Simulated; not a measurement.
# InH₃ (triplet): one geometry, many settings at scale of all distances = 1.970, part 2 of 2

Gaussian basis; the settings change from run to run. The steps go on from the part before.

### Step 7. NEVPT2(4,7)/def2-SVP

File in.yaml:

```yaml
crystal:
  periodic: [false, false, false]
  atoms:
    - {symbol: In, position_ang: [0.000000, 0.033557, -0.075762]}
    - {symbol: H, position_ang: [0.000000, -3.400843, -0.544965]}
    - {symbol: H, position_ang: [0.757554, -0.210869, 4.587630]}
    - {symbol: H, position_ang: [-0.757554, -0.210869, 4.587630]}
basis:
  gaussian: {orbitals: def2-SVP}
magnetization: {spin_polarized: false, initial_magnetization: 2}
correlation: {method: sc_nevpt2, electrons: outside_noble_gas, active_space: {window: {electrons: 4, orbitals: 7}, states: [{multiplicity: 3, weights: [1, 1, 1, 0.5]}]}}
output: {forces: true}
```

The run is started by

```bash
dft run in.yaml --threads 1 --pin off --events-out ev --progress --plain --max-ram 2393MiB
```

Standard output, shortened:

```text
Functional definition: HF
  name "HF"
  cite "Fock, Z. Phys. 61, 126 (1930) doi:10.1007/BF01340294"
  parent pbe
[...]
814 factors; integrals over basis functions are off by at most 2.2e-7 eV
[...]
mean field -5189.28228483 eV, -190.7026065455 hartree, gradient 5.4e-6 eV, S^2 2.000000; 11 other end points of the search recorded, 0 dependent functions left out
reference -5189.28228483 eV, -190.7026065455 hartree; 13, 11 occupied and 28, 30 virtual orbitals, 814 factors
state -5190.82028817 eV, -190.7591271258 hartree
state -5190.78815764 eV, -190.7579463507 hartree
state -5190.60093281 eV, -190.7510659649 hartree
state -5188.47173897 eV, -190.6728195346 hartree
state -5190.82028817 eV, -190.7591271258 hartree; corrected -5191.66649423 eV, -190.7902246249 hartree
state -5190.78815764 eV, -190.7579463507 hartree; corrected -5191.63577825 eV, -190.7890958336 hartree
[...]
state -5190.82028817 eV, -190.7591271258 hartree; corrected -5191.66649423 eV, -190.7902246249 hartree
state -5190.78815764 eV, -190.7579463507 hartree; corrected -5191.63577825 eV, -190.7890958336 hartree
state -5190.60093281 eV, -190.7510659649 hartree; corrected -5191.46478377 eV, -190.7828119025 hartree
state -5188.47173897 eV, -190.6728195346 hartree; corrected -5189.45685389 eV, -190.7090218401 hartree
[...]
WARN: the results are in doubt because close orbitals or states may skew the forces
Total energy: -5191.28442377 eV, -190.7761837946 hartree
Atom 0 at     0.000000     0.033557    -0.075762 Å, force    -0.000000     0.002705    -0.009174 eV/Å
Atom 1 at     0.000000    -3.400843    -0.544965 Å, force     0.000000    -0.002193    -0.000277 eV/Å
Atom 2 at     0.757554    -0.210869     4.587630 Å, force    -2.537136    -0.000256     0.004725 eV/Å
Atom 3 at    -0.757554    -0.210869     4.587630 Å, force     2.537136    -0.000256     0.004725 eV/Å
Dipole moment:     0.000000     0.023055     0.015416 e Å
In doubt: close orbitals or states may skew the forces
```

It took 8 s on 1 thread of Arm Neoverse V2, shared host.

From the report: 220 determinants; active occupations (of the averaged states) 1.68, 1.03, 0.39, 0.32, 0.29, 0.28, 0.00. Mind the lines of doubt at the end of the log.

### Step 8. BCCD on UHF/def2-SVP

File in.yaml:

```yaml
crystal:
  periodic: [false, false, false]
  atoms:
    - {symbol: In, position_ang: [0.000000, 0.033557, -0.075762]}
    - {symbol: H, position_ang: [0.000000, -3.400843, -0.544965]}
    - {symbol: H, position_ang: [0.757554, -0.210869, 4.587630]}
    - {symbol: H, position_ang: [-0.757554, -0.210869, 4.587630]}
basis:
  gaussian: {orbitals: def2-SVP}
magnetization: {spin_polarized: true, initial_magnetization: 2}
correlation: {method: bccd, electrons: outside_noble_gas}
accuracy: high
scf: {lower_state_search: off}
```

Launched as before.

Standard output, shortened:

```text
Functional definition: HF
  name "HF"
  cite "Fock, Z. Phys. 61, 126 (1930) doi:10.1007/BF01340294"
  parent pbe
[...]
853 factors; integrals over basis functions are off by at most 8.1e-9 eV
[...]
mean field -5189.35234211 eV, -190.7051811031 hartree, gradient 4.6e-8 eV, S^2 2.009389; 0 other end points of the search recorded, 0 dependent functions left out
9 core orbitals not correlated: weight in the atoms' cores, before any rotation towards them, 1.000 or more for the frozen orbitals, at most 0.000 for the correlated occupied ones
reference -5189.35234211 eV, -190.7051811031 hartree; 4, 2 occupied and 28, 30 virtual orbitals, 853 factors
second order -1.66723197 eV of doubles, -0.00000000 eV of singles
cycle   1  -2.20467126 eV  change   -5.4e-1 eV  update   9.3e-2
[...]
cycle  31  -2.66427410 eV  change  -1.5e-10 eV  update  2.2e-10
Total energy: -5192.01661620 eV, -190.8030913702 hartree
Checks for a lower state left out: stability, starts, cluster_reference, orbital_swaps, neighbouring_geometries, increment
```

It took 1.5 s on 1 thread of Arm Neoverse V2, shared host.

From the report: ⟨S²⟩ of the determinant 2.009 (pure triplet: 2.00); correlation -2.6643 eV; largest double amplitude 0.27.

### Step 9. BCCD(T) on UHF/def2-SVP

in.yaml, as its differences from that of step 8:

```diff
@@ -10,4 +10,3 @@
 magnetization: {spin_polarized: true, initial_magnetization: 2}
-correlation: {method: bccd, electrons: outside_noble_gas}
-accuracy: high
-scf: {lower_state_search: off}
+hamiltonian: {pseudopotentials: {relativity: none}}
+correlation: {method: bccd_t, electrons: all}
```

Launched as before.

Standard output, shortened:

```text
Functional definition: HF
  name "HF"
  cite "Fock, Z. Phys. 61, 126 (1930) doi:10.1007/BF01340294"
  parent pbe
[...]
497 factors; integrals over basis functions are off by at most 8.1e-4 eV
[...]
mean field -5189.91540234 eV, -190.7258731851 hartree, gradient 2.9e-8 eV, S^2 2.608104; 34 other end points of the search recorded, 0 dependent functions left out
determinant -5189.91540234 eV, -190.7258731851 hartree, with singles and doubles -5193.08180882 eV, -190.8422364768 hartree
determinant -5189.89197539 eV, -190.7250122603 hartree, with singles and doubles -5193.05428061 eV, -190.8412248339 hartree
determinant -5189.71255285 eV, -190.7184186039 hartree, with singles and doubles -5192.88949216 eV, -190.8351689699 hartree
determinant -5189.30927187 eV, -190.7035983011 hartree, with singles and doubles -5193.12938595 eV, -190.8439849042 hartree
[...]
determinant -5189.91540234 eV, -190.7258731851 hartree, with singles and doubles -5193.13132897 eV, -190.8440563090 hartree
determinant -5189.89197539 eV, -190.7250122603 hartree, with singles and doubles -5193.10152314 eV, -190.8429609646 hartree
determinant -5189.71255285 eV, -190.7184186039 hartree, with singles and doubles -5192.93847748 eV, -190.8369691474 hartree
determinant -5189.30927187 eV, -190.7035983011 hartree, with singles and doubles -5193.10199367 eV, -190.8429782564 hartree
determinant -5189.14464277 eV, -190.6975482932 hartree, with singles and doubles -5192.93844656 eV, -190.8369680108 hartree
reference -5189.91540234 eV, -190.7258731851 hartree; 13, 11 occupied and 28, 30 virtual orbitals, 497 factors
second order -2.01882818 eV of doubles, -0.00000000 eV of singles
cycle   1  -3.61285121 eV  change   -4.0e-1 eV  update   9.1e-2
[...]
cycle  26  -3.20756797 eV  change    2.4e-5 eV  update   2.1e-5
perturbative correction -0.07482676 eV, -0.0027498326 hartree
Total energy: -5193.19779707 eV, -190.8464989664 hartree
```

Wall time 35 s (1 thread of Arm Neoverse V2, shared host).

From the report: ⟨S²⟩ of the determinant 2.608 (pure triplet: 2.00); correlation -3.2824 eV; largest double amplitude 0.26. The determinant is far from a pure spin state, so its energy mixes those of several spin states (harmless only where they are near-degenerate, as at dissociation).

### Step 10. CCSD(T) on ROHF/def2-SVP

in.yaml, as its differences from that of step 9:

```diff
@@ -9,4 +9,4 @@
   gaussian: {orbitals: def2-SVP}
-magnetization: {spin_polarized: true, initial_magnetization: 2}
-hamiltonian: {pseudopotentials: {relativity: none}}
-correlation: {method: bccd_t, electrons: all}
+magnetization: {spin_polarized: false, initial_magnetization: 2}
+correlation: {method: ccsd_t, electrons: all, diis_vectors: 2}
+accuracy: high
```

Same command.

Standard output, shortened:

```text
Functional definition: HF
  name "HF"
  cite "Fock, Z. Phys. 61, 126 (1930) doi:10.1007/BF01340294"
  parent pbe
[...]
853 factors; integrals over basis functions are off by at most 8.1e-9 eV
[...]
mean field -5189.28228486 eV, -190.7026065466 hartree, gradient 2.0e-8 eV, S^2 2.000000; 15 other end points of the search recorded, 0 dependent functions left out
[...]
determinant -5189.28228486 eV, -190.7026065466 hartree, with singles and doubles -5193.15395258 eV, -190.8448877110 hartree
determinant -5189.23805343 eV, -190.7009810716 hartree, with singles and doubles -5193.12420748 eV, -190.8437945987 hartree
determinant -5189.07827640 eV, -190.6951093741 hartree, with singles and doubles -5192.96048120 eV, -190.8377777690 hartree
determinant -5187.47678480 eV, -190.6362556433 hartree, with singles and doubles -5190.87191001 eV, -190.7610241936 hartree
determinant -5189.28228486 eV, -190.7026065466 hartree, with singles and doubles -5193.12979800 eV, -190.8440000467 hartree
determinant -5189.23805343 eV, -190.7009810716 hartree, with singles and doubles -5193.10005142 eV, -190.8429068802 hartree
determinant -5189.07827640 eV, -190.6951093741 hartree, with singles and doubles -5192.93650774 eV, -190.8368967607 hartree
[...]
determinant -5189.20569473 eV, -190.6997919113 hartree, with singles and doubles -5193.15357084 eV, -190.8448736826 hartree
determinant -5189.20569473 eV, -190.6997919113 hartree, with singles and doubles -5193.13006716 eV, -190.8440099383 hartree
unrestricted determinant -5189.91544518 eV, -190.7258747592 hartree, S^2 2.6081
reference -5189.28228486 eV, -190.7026065466 hartree; 13, 11 occupied and 28, 30 virtual orbitals, 853 factors
second order -2.77728162 eV of doubles, -0.04352442 eV of singles
cycle   1  -3.84751545 eV  change   -2.3e-6 eV  update   3.3e-6
[...]
cycle  20  -3.84751759 eV  change   -1.3e-9 eV  update  7.2e-10
perturbative correction -0.06637524 eV, -0.0024392451 hartree
Total energy: -5193.19617768 eV, -190.8464394550 hartree
```

It took 24 s on 1 thread of Arm Neoverse V2, shared host.

From the report: correlation -3.9139 eV; T1 0.012; largest double amplitude 0.27.

### Step 11. The runs in one table

Where basis and cores are those of an earlier FCI/def2-SVP run (-5192.0289 eV), and the state is the same kind, the miss against it is given. † marks a result that the program doubts.

```
                                           level         correlated  functions  energy (eV)  from FCI (meV)   time
                           CCSD on ROHF/def2-SVP  outside noble gas         41   -5192.0097            19.2  5.5 s
                            CASSCF(2,4)/def2-SVP                            41   -5189.2836          2745.3  7.5 s
                                   CISD/def2-SVP  outside noble gas         41   -5191.8426           186.3  1.7 s
CCSD(T) on ROHF/def2-SVP (beside a point charge)            valence         41   -5192.8920                   13 s
                        CCSD(T) on ROHF/def2-SVP  outside noble gas         41   -5192.0234             5.4    7 s
 NEVPT2(4,7)/def2-SVP (mean of several states) †  outside noble gas         41   -5191.2844                    8 s
                            BCCD on UHF/def2-SVP  outside noble gas         41   -5192.0166            12.2  1.5 s
                         BCCD(T) on UHF/def2-SVP                all         41   -5193.1978                   35 s
                        CCSD(T) on ROHF/def2-SVP                all         41   -5193.1962                   24 s
```

### Step 12. What came out

This closing draws on all 2 parts.

| quantity | value |
| --- | --- |
| runs | 9 |
| quickest | BCCD on UHF/def2-SVP, 1.5 s |
| slowest | BCCD(T) on UHF/def2-SVP, 35 s |

**Reading.** Total energies in different bases, with other cores or another treatment of relativity can't be set against each other. BCCD(T) on UHF/def2-SVP took 23 times as long as BCCD on UHF/def2-SVP; the jobs differ in more than the method. Among the correlated runs with a miss given, it spans +5 to +186 meV. Hartree-Fock, CASSCF and CASCI lack dynamic correlation by design.
